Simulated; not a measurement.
# Ga2O3: Si on a Ga site, part 3 of 4

What does a Si on a Ga site cost in Ga2O3, and how do its neighbours move? It is set in a cell of 40 host atoms.

DFT PBE, scalar-relativistic, plane waves, PAW. Earlier steps stand in the parts before.

### 4 The gap over the whole zone of the host

Contents of input.yaml:

```yaml
crystal:
  lattice:
    - [6.2270969509, -1.5416465331, 0.0062237377]
    - [6.2270969509, 1.5416465331, 0.0062237377]
    - [-1.3979837197, 0.0, 5.7089372637]
  atoms:
    - { symbol: Ga, position: [0.3414969633, 0.3414969633, 0.685823348] }
    - { symbol: Ga, position: [0.6585030367, 0.6585030367, 0.314176652] }
    - { symbol: Ga, position: [0.9100736975, 0.9100736975, 0.2052722653] }
    - { symbol: Ga, position: [0.0899263025, 0.0899263025, 0.7947277347] }
    - { symbol: O, position: [0.5039752966, 0.5039752966, 0.7433114551] }
    - { symbol: O, position: [0.4960247034, 0.4960247034, 0.2566885449] }
    - { symbol: O, position: [0.8263047162, 0.8263047162, 0.4356657563] }
    - { symbol: O, position: [0.1736952838, 0.1736952838, 0.5643342437] }
    - { symbol: O, position: [0.1635091314, 0.1635091314, 0.1092019207] }
    - { symbol: O, position: [0.8364908686, 0.8364908686, 0.8907980793] }
basis:
  ecutwfc: 420
  xc_grid: 2
kpoints:
  mp_grid: { grid: [10, 10, 6] }
  band_path: { path: [VBM, CBM], npoints: 2 }
hamiltonian:
  xc: pbe
scf:
  occupations: { method: gaussian, width: 0.01 }
output:
  forces: true
  stress: true
  eigenvalues: true
```

Launch:

```console
> dft run input.yaml --threads 4 --pin off --max-ram 8192MiB --backend cpu --events-out ev --progress --plain --runs-dir out
```

Log, shortened:

```text
[...]
SCF converged after 7 iterations
Free energy (F): -18540.119131 eV
[...]
E sigma→0 (E₀):  -18540.119131 eV
Fermi energy:    8.565002 eV
[...]
--- Forces (eV/Å), atoms counted from 1 ---
  atom   1  Ga     0.00082897    -0.00000000     0.00098560
  atom   2  Ga    -0.00082897     0.00000000    -0.00098560
  atom   3  Ga     0.00154490    -0.00000000     0.00016437
  atom   4  Ga    -0.00154490     0.00000000    -0.00016437
  atom   5  O      0.00080937    -0.00000000     0.00010626
  atom   6  O     -0.00080937     0.00000000    -0.00010626
  atom   7  O     -0.00043792    -0.00000000    -0.00052733
  atom   8  O      0.00043792     0.00000000     0.00052733
[...]
--- Stress (GPa, compression-positive) ---
        0.021394       0.000000      -0.000580
        0.000000       0.019097       0.000000
       -0.000583       0.000000       0.013981
  P = ⅓ Tr σ = 0.0182 GPa (0.182 kbar)
--- Band table (eV; the first three rows and the last of 172) ---
[...]
```

Run time: 99 s. Hardware: 4 threads of AMD EPYC (Zen 3), shared host; peak memory 0.96 GiB.

The edges found: valence top at (0.448, -0.458, -0.500), conduction bottom at (0.000, 0.000, 0.000), gap 2.009 eV.

### 5 Screening of the host, by linear response

input.yaml, as its differences from that of step 4:

```diff
@@ -18,6 +18,4 @@
   ecutwfc: 420
-  xc_grid: 2
 kpoints:
-  mp_grid: { grid: [10, 10, 6] }
-  band_path: { path: [VBM, CBM], npoints: 2 }
+  mp_grid: { grid: [8, 8, 4] }
 hamiltonian:
@@ -25,6 +23,7 @@
 scf:
-  occupations: { method: gaussian, width: 0.01 }
-output:
-  forces: true
-  stress: true
-  eigenvalues: true
+  occupations: { method: fixed }
+output: {}
+phonons:
+  method: dfpt
+  dielectric: true
+  rigid_motions: translations
```

Launch:

```console
> dft run input.yaml --threads 4 --pin off --max-ram 8192MiB --backend cpu --events-out ev --progress --plain --runs-dir out
```

Log:

```text
Warning: RAYON_NUM_THREADS=4 ignored (pool sized by the plan → 4); use --threads N
[... 9 set-up lines as earlier in the session ...]
Crystal: 10 atoms, lattice volume = 109.638 Å³
Basis set: ecut = 420 eV, 2141 PW (Γ), exchange–correlation on 90×90×80 points (8 copies of the dense FFT grid, shifted against one another)
Bands: 54, of which v1, the nominal top of the filled ones, is band 44 counted from 1 (43 counted from 0)
[... 1 set-up line as earlier in the session ...]
k-points: 132 of 256 (irreducible under 1 space group operation, time reversal used)
[... 8 set-up lines as earlier in the session ...]
SCF iter   1: F=—  HF=-18540.117239 eV  |F-HF|=—  |Δ(HF+E_count)|=         —  Δρ=1.12e-3  dr2=4.81e-4  ethr=1.77e-3  ⟨swp⟩=4.9  Hψ=22227  notcnv=0  defer=1038
preconditioner: auto → Resta (q_TF=auto, 2.630 Å⁻¹)  ε∞=4.6  [insulator: Δε(μ)=2.017 eV  Ē_g=17.437 eV  n_scr=34 (ndim 8)  ℏωp=33.3 eV  f_vac=0.021  ε∞_Penn≈4.6]
SCF iter   2: F=—  HF=-18540.118468 eV  |F-HF|=—  |Δ(HF+E_count)|=   1.23e-3  Δρ=6.02e-4  dr2=1.57e-4  ethr=5.47e-7  ⟨swp⟩=2.6  Hψ=14727  notcnv=0  defer=1056
SCF iter   3: F=—  HF=-18540.118911 eV  |F-HF|=—  |Δ(HF+E_count)|=   4.43e-4  Δρ=2.32e-4  dr2=4.54e-5  ethr=1.79e-7  ⟨swp⟩=2.0  Hψ=12636  notcnv=0  defer=1055
SCF iter   4: F=—  HF=-18540.118906 eV  |F-HF|=—  |Δ(HF+E_count)|=   4.07e-6  Δρ=6.09e-5  dr2=3.73e-6  ethr=5.16e-8  ⟨swp⟩=2.0  Hψ=11909  notcnv=0  defer=616
SCF iter   5: F=—  HF=-18540.118838 eV  |F-HF|=—  |Δ(HF+E_count)|=   6.89e-5  Δρ=2.59e-5  dr2=8.25e-7  ethr=4.23e-9  ⟨swp⟩=2.0  Hψ=8904  notcnv=0  defer=571
SCF iter   6: F=—  HF=-18540.118838 eV  |F-HF|=—  |Δ(HF+E_count)|=   4.69e-7  Δρ=1.67e-5  dr2=2.19e-7  ethr=9.37e-10  ⟨swp⟩=2.0  Hψ=12378  notcnv=0  defer=572
SCF iter   7: F=—  HF=-18540.118838 eV  |F-HF|=—  |Δ(HF+E_count)|=   2.13e-9  Δρ=4.03e-6  dr2=1.14e-8  ethr=2.49e-10  ⟨swp⟩=2.0  Hψ=12059  notcnv=0  defer=572
SCF iter   8: F=—  HF=-18540.118838 eV  |F-HF|=—  |Δ(HF+E_count)|=   1.39e-8  Δρ=1.36e-6  dr2=1.51e-9  ethr=1.30e-11  ⟨swp⟩=2.0  Hψ=12316  notcnv=0  defer=572
SCF iter   9: F=—  HF=-18540.118838 eV  |F-HF|=—  |Δ(HF+E_count)|=  6.40e-10  Δρ=4.13e-7  dr2=1.70e-10  ethr=1.72e-12  ⟨swp⟩=2.0  Hψ=12171  notcnv=0  defer=572
SCF iter  10: F=-18540.118838 eV  HF=-18540.118838 eV  |F-HF|=1.82e-11  |Δ(HF+E_count)|=  6.91e-11  Δρ=9.93e-8  dr2=1.19e-11  ethr=1.00e-12  ⟨swp⟩=12.5  Hψ=41179  notcnv=0
SCF 1 converged in 10 iterations: F = -18540.118838 eV  dr2 = 1.19e-11
NSCF: frozen V_eff on 3 k-points
DFPT response loops at Γ: preconditioner auto → Resta (q_TF=auto, 2.630 Å⁻¹)  ε∞=5.5 (no band partly filled); β = 1.00, the filter's whole step (`scf.mixing.beta` (0.50) is not read by the response loops at its default; to damp them type it under 1.00, their step now; it binds the ground state too); Broyden in place of MSR1
```

Wall time 10 min (4 threads of AMD EPYC (Zen 3), shared host).

It was stopped at the time limit.

### 6 Reference: the perfect crystal in the supercell

Contents of input.yaml:

```yaml
crystal:
  lattice:
    - [4.8291132312, -1.5416465331, 5.7151610014]
    - [6.2270969509, 4.6249395994, 0.0062237377]
    - [-1.3979837197, 6.1665861326, 5.7089372637]
  atoms:
    - { symbol: Ga, position: [0.8490343965, 0.8339595301, 0.8367889515] }
    - { symbol: Ga, position: [0.0990343965, 0.5839595301, 0.5867889515] }
    - { symbol: Ga, position: [0.5990343965, 0.0839595301, 0.0867889515] }
    - { symbol: Ga, position: [0.3490343965, 0.3339595301, 0.3367889515] }
    - { symbol: Ga, position: [0.9009656035, 0.4160404699, 0.4132110485] }
    - { symbol: Ga, position: [0.1509656035, 0.1660404699, 0.1632110485] }
    - { symbol: Ga, position: [0.6509656035, 0.6660404699, 0.6632110485] }
    - { symbol: Ga, position: [0.4009656035, 0.9160404699, 0.9132110485] }
    - { symbol: Ga, position: [0.0351914058, 0.7849559893, 0.1700808595] }
    - { symbol: Ga, position: [0.2851914058, 0.5349559893, 0.9200808595] }
    - { symbol: Ga, position: [0.7851914058, 0.0349559893, 0.4200808595] }
    - { symbol: Ga, position: [0.5351914058, 0.2849559893, 0.6700808595] }
    - { symbol: Ga, position: [0.7148085942, 0.4650440107, 0.0799191405] }
    - { symbol: Ga, position: [0.9648085942, 0.2150440107, 0.8299191405] }
    - { symbol: Ga, position: [0.4648085942, 0.7150440107, 0.3299191405] }
    - { symbol: Ga, position: [0.2148085942, 0.9650440107, 0.5799191405] }
    - { symbol: O, position: [0.9996371999, 0.0083133932, 0.7436742551] }
    - { symbol: O, position: [0.2496371999, 0.7583133932, 0.4936742551] }
    - { symbol: O, position: [0.7496371999, 0.2583133932, 0.9936742551] }
    - { symbol: O, position: [0.4996371999, 0.5083133932, 0.2436742551] }
    - { symbol: O, position: [0.7503628001, 0.2416866068, 0.5063257449] }
    - { symbol: O, position: [0.0003628001, 0.9916866068, 0.2563257449] }
    - { symbol: O, position: [0.5003628001, 0.4916866068, 0.7563257449] }
    - { symbol: O, position: [0.2503628001, 0.7416866068, 0.0063257449] }
    - { symbol: O, position: [0.0875614153, 0.5650480171, 0.348104341] }
    - { symbol: O, position: [0.3375614153, 0.3150480171, 0.098104341] }
    - { symbol: O, position: [0.8375614153, 0.8150480171, 0.598104341] }
    - { symbol: O, position: [0.5875614153, 0.0650480171, 0.848104341] }
    - { symbol: O, position: [0.6624385847, 0.6849519829, 0.901895659] }
    - { symbol: O, position: [0.9124385847, 0.4349519829, 0.651895659] }
    - { symbol: O, position: [0.4124385847, 0.9349519829, 0.151895659] }
    - { symbol: O, position: [0.1624385847, 0.1849519829, 0.401895659] }
    - { symbol: O, position: [0.4272328089, 0.8997854539, 0.6819691118] }
    - { symbol: O, position: [0.6772328089, 0.6497854539, 0.4319691118] }
    - { symbol: O, position: [0.1772328089, 0.1497854539, 0.9319691118] }
    - { symbol: O, position: [0.9272328089, 0.3997854539, 0.1819691118] }
    - { symbol: O, position: [0.3227671911, 0.3502145461, 0.5680308882] }
    - { symbol: O, position: [0.5727671911, 0.1002145461, 0.3180308882] }
    - { symbol: O, position: [0.0727671911, 0.6002145461, 0.8180308882] }
    - { symbol: O, position: [0.8227671911, 0.8502145461, 0.0680308882] }
basis:
  ecutwfc: 420
  xc_grid: 2
kpoints:
  mp_grid: { grid: [1, 1, 1], shift: [0.0, 0.0, 0.0] }
hamiltonian:
  xc: pbe
scf:
  occupations: { method: gaussian, width: 0.01 }
output:
  forces: true
  stress: true
  eigenvalues: true
```

Launch:

```console
> dft run input.yaml --threads 4 --pin off --max-ram 8192MiB --backend cpu --events-out ev --progress --plain --runs-dir out
```

Log, shortened:

```text
Warning: RAYON_NUM_THREADS=4 ignored (pool sized by the plan → 4); use --threads N
[...]
[... 4 set-up lines as earlier in the session ...]
[...]
Crystal: 40 atoms, lattice volume = 438.553 Å³
[...]
  atom   4  Ga    -0.00127953    -0.00105766     0.00408942
  atom   5  Ga     0.00127953     0.00105766    -0.00408942
  atom   6  Ga     0.00127953     0.00105766    -0.00408942
  atom   7  Ga     0.00127953     0.00105766    -0.00408942
  atom   8  Ga     0.00127953     0.00105766    -0.00408942
[...]
--- Stress (GPa, compression-positive) ---
       -0.830707      -0.194115      -0.289932
       -0.194115      -0.659289      -0.330949
       -0.289932      -0.330949      -0.611529
  P = ⅓ Tr σ = -0.7005 GPa (-7.005 kbar)
--- Band table (eV) ---
[...]
```

It took 18 s on 4 threads of AMD EPYC (Zen 3), shared host; peak memory 0.64 GiB.

The supercell's rows, in vectors of the relaxed cell: 1 0 1; -1 2 0; -2 2 1.

### 7 Making the defect

The atom at (0.849, 0.834, 0.837) of the supercell is replaced. A small random displacement (spread 0.06 Å) lets the symmetry of the site break. Its neighbours are 3 O at 1.97 Å, 1 O at 2.04 Å, 2 O at 2.11 Å.

### 8 Relaxing the defect

input.yaml, as its differences from that of step 6:

```diff
@@ -6,3 +6,3 @@
   atoms:
-    - { symbol: Ga, position: [0.8490343965, 0.8339595301, 0.8367889515] }
+    - { symbol: Si, position: [0.8453105971, 0.8412021594, 0.8301655454], spin: 0.143 }
     - { symbol: Ga, position: [0.0990343965, 0.5839595301, 0.5867889515] }
@@ -22,3 +22,3 @@
     - { symbol: Ga, position: [0.2148085942, 0.9650440107, 0.5799191405] }
-    - { symbol: O, position: [0.9996371999, 0.0083133932, 0.7436742551] }
+    - { symbol: O, position: [1.0093942274, 0.0150507043, 0.749439992], spin: 0.143 }
     - { symbol: O, position: [0.2496371999, 0.7583133932, 0.4936742551] }
@@ -32,5 +32,5 @@
     - { symbol: O, position: [0.3375614153, 0.3150480171, 0.098104341] }
-    - { symbol: O, position: [0.8375614153, 0.8150480171, 0.598104341] }
-    - { symbol: O, position: [0.5875614153, 0.0650480171, 0.848104341] }
-    - { symbol: O, position: [0.6624385847, 0.6849519829, 0.901895659] }
+    - { symbol: O, position: [0.8463841634, 0.8138025507, 0.5988765982], spin: 0.143 }
+    - { symbol: O, position: [0.6012863218, 0.0594526357, 0.8569707463], spin: 0.143 }
+    - { symbol: O, position: [0.6547621674, 0.6795823543, 0.8963270259], spin: 0.143 }
     - { symbol: O, position: [0.9124385847, 0.4349519829, 0.651895659] }
@@ -44,4 +44,20 @@
     - { symbol: O, position: [0.5727671911, 0.1002145461, 0.3180308882] }
-    - { symbol: O, position: [0.0727671911, 0.6002145461, 0.8180308882] }
-    - { symbol: O, position: [0.8227671911, 0.8502145461, 0.0680308882] }
+    - { symbol: O, position: [0.0662573338, 0.5997570017, 0.8240806211], spin: 0.143 }
+    - { symbol: O, position: [0.8211207061, 0.8574690394, 0.075266044], spin: 0.143 }
+  host:
+    lattice:
+      - [6.2270969509, -1.5416465331, 0.0062237377]
+      - [6.2270969509, 1.5416465331, 0.0062237377]
+      - [-1.3979837197, 0.0, 5.7089372637]
+    atoms:
+      - { symbol: Ga, position: [0.3414969633, 0.3414969633, 0.685823348] }
+      - { symbol: Ga, position: [0.6585030367, 0.6585030367, 0.314176652] }
+      - { symbol: Ga, position: [0.9100736975, 0.9100736975, 0.2052722653] }
+      - { symbol: Ga, position: [0.0899263025, 0.0899263025, 0.7947277347] }
+      - { symbol: O, position: [0.5039752966, 0.5039752966, 0.7433114551] }
+      - { symbol: O, position: [0.4960247034, 0.4960247034, 0.2566885449] }
+      - { symbol: O, position: [0.8263047162, 0.8263047162, 0.4356657563] }
+      - { symbol: O, position: [0.1736952838, 0.1736952838, 0.5643342437] }
+      - { symbol: O, position: [0.1635091314, 0.1635091314, 0.1092019207] }
+      - { symbol: O, position: [0.8364908686, 0.8364908686, 0.8907980793] }
 basis:
@@ -57,3 +73,11 @@
   forces: true
-  stress: true
+  stress: false
   eigenvalues: true
+  populations: true
+  charged_corrections: { defect_position: [0.8490344, 0.83395953, 0.83678895] }
+magnetization:
+  spin_polarized: true
+relax:
+  adjacent_minimum: "off"
+  f_tol: 0.025
+  max_steps: 45
```

Launch:

```console
> dft run input.yaml --threads 4 --pin off --max-ram 8192MiB --backend cpu --events-out ev --progress --plain --runs-dir out
```

Log, shortened:

```text
Warning: RAYON_NUM_THREADS=4 ignored (pool sized by the plan → 4); use --threads N
[...]
[... 1 set-up line as earlier in the session ...]
Pseudopotential: Si, paw, valence charge 4, recommended cutoff 420 eV (normal), Si.paw
[... 3 set-up lines as earlier in the session ...]
[...]
Crystal: 40 atoms, lattice volume = 438.553 Å³
[...]
relax step   6: F+E_penalty+E_count = -71014.03254327 eV  Δ(F+E_penalty+E_count) = -1.885e-3 eV  max|allowed force component| = 2.635e-2 eV/Å  Δτ_max = 0.0076 Å  (7 SCF iters, accepted)
[...]
relax step   7: F+E_penalty+E_count = -71014.03255399 eV  Δ(F+E_penalty+E_count) = -1.072e-5 eV  max|allowed force component| = 1.093e-2 eV/Å  Δτ_max = 0.0032 Å  (6 SCF iters, accepted)
SCF converged after 6 iterations
Magnetization: 1.0000 μB (172.0000 up, 171.0000 down)
Absolute magnetization: 1.0501 μB (∫|ρ↑−ρ↓|, with the PAW one-centre terms)
```

[end of part 3 of 4]
